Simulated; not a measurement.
# C: response to strain

Aim: deform C (equal xx and yy strain of +3 %) and compute stress, forces and field gradients with LAPW, PAW and all-electron datasets made for the crystal.

Method: DFT LDA, scalar-relativistic.

**1. The structure to begin with**

The structure is cubic, space group Fd-3m (No. 227). The conventional cell has a = 3.567 Å, b = 3.567 Å, c = 3.567 Å, α = 90.00°, β = 90.00°, γ = 90.00°. C (site symmetry -43m) has 4 C at 1.54 Å as nearest neighbours.

Structure file:

```cif
data_structure
_symmetry_space_group_name_H-M 'Fd-3m:1'
_symmetry_Int_Tables_number 227
_cell_length_a 3.5668
_cell_length_b 3.5668
_cell_length_c 3.5668
_cell_angle_alpha 90.000
_cell_angle_beta 90.000
_cell_angle_gamma 90.000
_cell_volume 45.38
loop_
_atom_site_label
_atom_site_type_symbol
_atom_site_symmetry_multiplicity
_atom_site_Wyckoff_symbol
_atom_site_fract_x
_atom_site_fract_y
_atom_site_fract_z
_atom_site_occupancy
C1 C 8 a 0.50000 0.00000 0.50000 1
```

The file gives the conventional cell by its symmetry; the runs use the cell typed in the input.

Atoms are numbered in the order of the input: C1, C2.

**2. After the deformation**

Space group Fd-3m before, I4_1/amd after.

**3. LAPW, all electrons**

input.yaml reads:

```yaml
crystal:
  lattice:
    - [0.0, 1.836902, 1.7834]
    - [1.836902, 0.0, 1.7834]
    - [1.836902, 1.836902, 0.0]
  atoms:
    - { symbol: C, position: [0.5, 0.5, 0.5] }
    - { symbol: C, position: [0.75, 0.75, 0.75] }
kpoints:
  mp_grid: { grid: [20, 20, 20] }
  band_path:
    path:
      - [0.0, 0.0, 0.0]
      - [0.0, 0.5, 0.5]
      - [0.25, 0.75, 0.5]
      - [0.0, 0.5, 0.0]
      - [0.0, 0.0, 0.0]
      - [0.5, 0.5, 0.0]
      - [0.3826125, 0.6173875, 0.0]
      - [-0.3826125, 0.3826125, 0.0]
      - [0.0, 0.0, 0.0]
    npoints: 5
scf:
  occupations: { method: fermi_dirac, width: 0.08 }
hamiltonian:
  xc: lda
  pseudopotentials: { kind: all_electron, lapw: { basis_error: 0.0005 } }
output:
  forces: true
  stress: true
  eigenvalues: true
```

Launch:

```
> dft run input.yaml --threads 1 --pin off --max-ram 3072MiB --backend cpu --events-out ev --progress --plain --runs-dir out
```

The program printed (excerpt; [...] marks lines left out):

```text
LAPW: plane waves up to 11.160 Å⁻¹, error target 5.0e-4 eV per atom; small_component_spin mean_spin; C in spheres of 0.788 Å, 6 of its electrons in bands, Dirac shells []
[...]
Pseudopotentials: kind: all_electron
Pseudopotential: C, LAPW, valence charge 6, Koelling and Harmon's equation, gaussian nucleus
Functional definition: SPW92
[...]
Crystal: 2 atoms, lattice volume = 12.035 Å³
Basis set: ecut = 474.5295592662457 eV, 283 PW (Γ), exchange–correlation at level 2
Bands: 10, of which v1, the nominal top of the filled ones, is band 6 counted from 1 (5 counted from 0)
Symmetry: 16 space group operations
Space group: I41/amd (ITA 141), of the structure as read, at distance tolerance 2.3e-5 Å
k-points: 641 of 8000
[...]
SCF iter   1: F=—  HF=-2058.423323 eV  |F-HF|=—  |Δ(HF+E_count)|=         —  Δρ=1.25e-1  dr2=1.36e0  ethr=1.13e-2  ⟨swp⟩=2.0  Hψ=47398  notcnv=0
[...]
SCF iter   5: F=-2057.774762 eV  HF=-2057.774762 eV  |F-HF|=1.18e-9  |Δ(HF+E_count)|=   3.87e-7  Δρ=1.60e-5  dr2=1.15e-8  ethr=1.92e-8  ⟨swp⟩=2.0  Hψ=14128  notcnv=0
[...]
NSCF: frozen V_eff on 41 k-points
SCF converged after 5 iterations
Free energy (F): -2057.774762 eV
[...]
E sigma→0 (E₀):  -2057.774762 eV
Fermi energy:    14.183002 eV
[...]
--- Forces (eV/Å), atoms counted from 1 ---
  atom   1  C     -0.00000000     0.00000000     0.00000000
  atom   2  C      0.00000000     0.00000000    -0.00000000
[...]
--- Stress (GPa, compression-positive) ---
      -43.424483      -0.000000      -0.000000
       -0.000000     -43.424483       0.000000
       -0.000000       0.000000     -18.514112
  P = ⅓ Tr σ = -35.1210 GPa (-351.210 kbar)
--- Band table (eV; the first three rows and the last of 641) ---
  k-point 0: bands = ["-250.7450", "-250.7354", "-8.2238", "12.1827", "12.1827", "12.5952", "17.4751", "17.8244", "17.8244", "24.5225"]
[...]
```

Run time: 34 s. Hardware: 1 thread of Arm Neoverse V2, shared host; peak memory 0.66 GiB.

Result: pressure -35.12 GPa; gap 3.25 eV.

**4. Frozen-core PAW**

input.yaml reads:

```yaml
crystal:
  lattice:
    - [0.0, 1.836902, 1.7834]
    - [1.836902, 0.0, 1.7834]
    - [1.836902, 1.836902, 0.0]
  atoms:
    - { symbol: C, position: [0.5, 0.5, 0.5] }
    - { symbol: C, position: [0.75, 0.75, 0.75] }
kpoints:
  mp_grid: { grid: [20, 20, 20] }
scf:
  occupations: { method: fermi_dirac, width: 0.08 }
hamiltonian:
  xc: lda
  pseudopotentials: { kind: paw }
output:
  forces: true
  stress: true
  eigenvalues: true
  efg: { contact_densities: true }
  write_density: true
  write_potential: true
  elf: true
  volumetric_format: npy
```

Launch:

```
> dft run input.yaml --threads 1 --pin off --max-ram 3072MiB --backend cpu --events-out ev --progress --plain --runs-dir out
```

The program printed:

```text
Engine: dft
Pseudopotentials: kind: paw
Pseudopotential: C, paw, valence charge 4, recommended cutoff 420 eV (normal)
Functional definition: SPW92
  exchange = slater_x
  correlation = pw_c
Crystal: 2 atoms, lattice volume = 12.035 Å³
Basis set: ecut = 420 eV, 257 PW (Γ)
Bands: 8, of which v1, the nominal top of the filled ones, is band 4 counted from 1 (3 counted from 0)
Symmetry: 16 space group operations
Space group: I41/amd (ITA 141), of the structure as read, at distance tolerance 2.3e-5 Å
k-points: 641 of 8000
Non-local potential: C, projectors of the file, l = 0: 2, l = 1: 2, l = 2: 1
PAW form: soft (Blöchl's): semilocal exchange-correlation on the pseudo side does not see the compensation charge
PAW frozen core: C, regenerated for the run's functional, and the local potential with it (the file was generated under x = pbe(κ = 0.804, μ = 0.2195149727645171), c = pbe(β = 0.06672455060314922))
PAW one-centre angular grid: C, 110 points (default); XC on 64 Gauss nodes
Initial density: superposition of atomic densities (neutral atoms: chi_scale 0, normalization atom), corrected by the library's trained network
Initial wavefunctions: pseudopotential atomic-orbital guess
Functional: x = slater, c = lda
SCF iter   1: F=—  HF=-485.846818 eV  |F-HF|=—  |Δ(HF+E_count)|=         —  Δρ=6.58e-3  dr2=1.69e-3  ethr=1.77e-3  ⟨swp⟩=4.6  Hψ=32789  notcnv=0
preconditioner: auto → none  [insulator: Δε(μ)=3.255 eV  Ē_g=18.617 eV  σ=0.080 eV  W_gap=1.00  n_scr=0 (ndim 8)  ℏωp=30.3 eV  f_vac=0.000  D(μ)=0.00/eV (n_scr^D=0)  ε∞_Penn≈3.6]
SCF iter   2: F=—  HF=-485.846349 eV  |F-HF|=—  |Δ(HF+E_count)|=   4.69e-4  Δρ=3.06e-3  dr2=3.70e-4  ethr=2.11e-5  ⟨swp⟩=1.0  Hψ=10309  notcnv=0
SCF iter   3: F=—  HF=-485.846241 eV  |F-HF|=—  |Δ(HF+E_count)|=   1.08e-4  Δρ=1.23e-4  dr2=1.74e-6  ethr=4.63e-6  ⟨swp⟩=1.1  Hψ=5236  notcnv=0
SCF iter   4: F=—  HF=-485.846241 eV  |F-HF|=—  |Δ(HF+E_count)|=   1.75e-8  Δρ=5.24e-5  dr2=2.44e-7  ethr=2.17e-8  ⟨swp⟩=2.0  Hψ=7691  notcnv=0
iter 5 did not close the SCF: its close was put off for the readings that it lacked (scf_convergence_deferred on its scf_iter line)
SCF iter   5: F=-485.846240 eV  HF=-485.846240 eV  |F-HF|=4.05e-9  |Δ(HF+E_count)|=   1.04e-7  Δρ=1.10e-5  dr2=7.85e-9  ethr=3.05e-9  ⟨swp⟩=2.1  Hψ=7732  notcnv=0
SCF iter   6: F=-485.846240 eV  HF=-485.846240 eV  |F-HF|=3.41e-12  |Δ(HF+E_count)|=   3.05e-9  Δρ=4.21e-7  dr2=8.44e-12  ethr=9.81e-11  ⟨swp⟩=4.2  Hψ=23311  notcnv=0
SCF 1 converged in 6 iterations: F = -485.846240 eV  dr2 = 8.44e-12
SCF converged after 6 iterations
Free energy (F): -485.846240 eV
Harris-Foulkes:  -485.846240 eV  (|F-HF|=3.41e-12)
Internal energy: -485.846240 eV  (E = F + TS)
E sigma→0 (E₀):  -485.846240 eV
Fermi energy:    13.885936 eV
--- Per-component energies (eV) ---
  E_band       = 27.770748
  E_kinetic    = 180.433677
  E_local      = -128.482843  (includes V_loc(G=0)·N_el)
  E_nonlocal   = 54.648860
  E_hartree    = 27.341771
  E_xc         = -95.593128
  E_vxc        = -118.929608  (∫ρ·V_xc dr)
  E_paw        = -183.108851  (= ΣΔE_a)
  E_vpaw       = -14.582920  (= ΣTr[D̂ρ^β])
  E_aug_tail   = 0.000022  (compensation charges beyond the density's cutoff)
  E_ewald      = -341.211414
  E_core_change = 0.125665  (= ΣΔE_core)
  E_smearing   = -0.000000  (= −TS)
  E_closure    = 0.000000  (closes the sum)
  Σ components = -485.846240   (vs F -485.846240, Δ=0.00e0)
--- Forces (eV/Å), atoms counted from 1 ---
  atom   1  C     -0.00000000    -0.00000000     0.00000000
  atom   2  C      0.00000000    -0.00000000    -0.00000000
  max |Σ_I F_I| component: 5.03e-17 eV/Å
--- Stress (GPa, compression-positive) ---
      -43.484392       0.000000      -0.000000
        0.000000     -43.484392      -0.000000
       -0.000000      -0.000000     -18.589581
  P = ⅓ Tr σ = -35.1861 GPa (-351.861 kbar)
--- PAW observables at the nuclei: V_zz in 10²¹ V/m², potentials from the cell's mean, atoms counted from 1 ---
  atom   1  C  V_zz =    -0.129856   η = 0.0000   by run symmetry: allowed
            electrostatic potential = -417.936022 V   contact ρ = 849.802674 e/Å³
  atom   2  C  V_zz =    -0.129856   η = 0.0000   by run symmetry: allowed
            electrostatic potential = -417.936022 V   contact ρ = 849.802674 e/Å³
--- Band table (eV; the first three rows and the last of 641) ---
  k-point 0: bands = ["-8.5291", "11.8823", "11.8823", "12.2964", "17.1739", "17.5237", "17.5237", "24.1922"]
  k-point 1: bands = ["-8.4627", "11.5040", "11.7649", "12.1069", "17.3448", "17.6703", "17.7752", "24.2559"]
  k-point 2: bands = ["-8.2635", "10.4227", "11.4560", "11.7697", "17.7531", "18.0567", "18.3518", "24.4470"]
  k-point 640: bands = ["0.1065", "0.1065", "5.8021", "5.8021", "16.1675", "16.1675", "27.8475", "27.8475"]
```

It took 5.4 s on 1 thread of Arm Neoverse V2, shared host; peak memory 0.34 GiB.

Read from it: pressure -35.19 GPa; gap on the k mesh 3.25 eV; Vzz C1 -0.13 (η = 0.00) (10²¹ V/m²).

The fields are shown in the conventional cell of this run's space group, carried over from its grid by interpolation.

Density in a lattice plane of the grid's cell (edges 2.60 and 3.57 Å, at 0.000 of the third edge), which holds C.

Ten even steps from '0' (0.08 e/Å³) to '9' (1.85 e/Å³):
```
000000011111000000
000000000000000000
000000000000000000
111000000000000011
221110000000001112
443211000000011234
665321100000112356
887532110001123578
998753211111235789
999865332223356899
999976544444567999
899887777677778899
667778899899887776
444567999999976544
223356899999865332
111235789998753211
001123578887532110
000112356665321100
000011234443211000
000000112221100000
```
Columns run along the first of these edges and rows up along the second, over one cell in 18 and 20 even steps from the bottom left corner. Atoms in the plane (fractional): C at (0.00, 0.50), C at (0.50, 0.25).

ELF in the same plane.

Values, 12 rows by 8 columns:
```
0.04 0.04 0.06 0.12 0.18 0.12 0.06 0.04
0.16 0.11 0.05 0.03 0.04 0.03 0.05 0.11
0.49 0.38 0.17 0.04 0.02 0.04 0.17 0.38
0.65 0.59 0.37 0.11 0.04 0.11 0.37 0.59
0.26 0.42 0.52 0.33 0.18 0.33 0.52 0.42
0.01 0.33 0.75 0.67 0.50 0.67 0.75 0.33
0.27 0.68 0.91 0.83 0.61 0.83 0.91 0.68
0.65 0.84 0.92 0.70 0.24 0.70 0.92 0.84
0.49 0.66 0.74 0.37 0.01 0.37 0.74 0.66
0.16 0.32 0.51 0.41 0.24 0.41 0.51 0.32
0.04 0.12 0.36 0.56 0.62 0.56 0.36 0.12
0.02 0.04 0.16 0.38 0.50 0.38 0.16 0.04
```
Columns run along the first of these edges and rows up along the second, over one cell in 8 and 12 even steps from the bottom left corner. Atoms in the plane (fractional): C at (0.00, 0.50), C at (0.50, 0.25).

Both are smooth fields of the valence electrons: close to the nuclei they are not physical.

Maxima of ELF outside the ion cores: 0.94 on the C–C line, 0.7 Å from C.

**5. Datasets made for this crystal**

Changes to input.yaml since step 4:

```diff
@@ -14,3 +14,3 @@
   xc: lda
-  pseudopotentials: { kind: paw }
+  pseudopotentials: { kind: all_electron, datasets: crystal }
 output:
@@ -20,5 +20 @@
   efg: { contact_densities: true }
-  write_density: true
-  write_potential: true
-  elf: true
-  volumetric_format: npy
```

Launch:

```
> dft run input.yaml --threads 1 --pin off --max-ram 3072MiB --backend cpu --events-out ev --progress --plain --runs-dir out
```

The program printed (excerpt; [...] marks lines left out):

```text
[...]
Pseudopotentials: kind: all_electron
Pseudopotential: C, paw, valence charge 4, recommended cutoff 520 eV (normal), Koelling and Harmon's equation, gaussian nucleus
Functional definition: SPW92
[...]
Crystal: 2 atoms, lattice volume = 12.035 Å³
Basis set: ecut = 520 eV, 331 PW (Γ)
Bands: 8, of which v1, the nominal top of the filled ones, is band 4 counted from 1 (3 counted from 0)
Symmetry: 16 space group operations
Space group: I41/amd (ITA 141), of the structure as read, at distance tolerance 2.3e-5 Å
k-points: 641 of 8000
[...]
SCF iter   1: F=—  HF=-2058.194607 eV  |F-HF|=—  |Δ(HF+E_count)|=         —  Δρ=1.36e-1  dr2=1.50e0  ethr=1.83e-2  ⟨swp⟩=2.0  Hψ=30861  notcnv=0
[...]
SCF iter   6: F=-2057.775200 eV  HF=-2057.775200 eV  |F-HF|=1.07e-8  |Δ(HF+E_count)|=   4.12e-6  Δρ=2.48e-5  dr2=5.30e-9  ethr=2.62e-9  ⟨swp⟩=3.0  Hψ=10221  notcnv=0
[...]
SCF converged after 6 iterations
[...]
  The terms above E_closure are by the made datasets' own strengths, without shells solved beside the bands.
--- Forces (eV/Å), atoms counted from 1 ---
  atom   1  C     -0.00000000    -0.00000000     0.00000000
  atom   2  C      0.00000000    -0.00000000    -0.00000000
[...]
--- Stress (GPa, compression-positive) ---
      -43.424888       0.000000      -0.000000
        0.000000     -43.424888      -0.000000
       -0.000000      -0.000000     -18.513337
  P = ⅓ Tr σ = -35.1210 GPa (-351.210 kbar)
--- PAW observables at the nuclei: V_zz in 10²¹ V/m², potentials from the cell's mean, atoms counted from 1 ---
  atom   1  C  V_zz =    -0.115764   η = 0.0000   by run symmetry: allowed
            electrostatic potential = -415.909505 V   contact ρ = 849.956719 e/Å³
  atom   2  C  V_zz =    -0.115764   η = 0.0000   by run symmetry: allowed
            electrostatic potential = -415.909505 V   contact ρ = 849.956719 e/Å³
--- Band table (eV; the first three rows and the last of 641) ---
  k-point 0: bands = ["-8.2238", "12.1825", "12.1825", "12.5950", "17.4749", "17.8242"]
[...]
```

It took 19 s on 1 thread of Arm Neoverse V2, shared host; peak memory 0.59 GiB.

Read from it: pressure -35.12 GPa; gap on the k mesh 3.25 eV; Vzz C1 -0.12 (η = 0.00) (10²¹ V/m²).

**6. Stress and forces compared**

Stress (GPa, compression positive):

```
          method      xx      yy      zz    yz    xz    xy
            LAPW  -43.42  -43.42  -18.51  0.00  0.00  0.00
             PAW  -43.48  -43.48  -18.59  0.00  0.00  0.00
crystal datasets  -43.42  -43.42  -18.51  0.00  0.00  0.00
```

```
          method  pressure (GPa)  gap on the k mesh (eV)  Vzz C1 (10²¹ V/m²)  SCF cycles, all passes
            LAPW          -35.12                    3.25                   –                       5
             PAW          -35.19                    3.25               -0.13                       6
crystal datasets          -35.12                    3.25               -0.12                       6
```

**7. Summary of results**

```
                                 quantity                                                 value
                                 pressure  LAPW -35.12, PAW -35.19, crystal datasets -35.12 GPa
largest shear or deviatoric stress (LAPW)                                             16.61 GPa
```

The largest part of the stress beyond the pressure is 16.61 GPa in size, in the zz component; the atoms are carried along and not relaxed. No run of the undeformed cell stands beside it, so the pressure holds what the given cell had before the change. PAW: stress within 0.08 GPa of LAPW. Crystal datasets: stress within 0.01 GPa of LAPW.
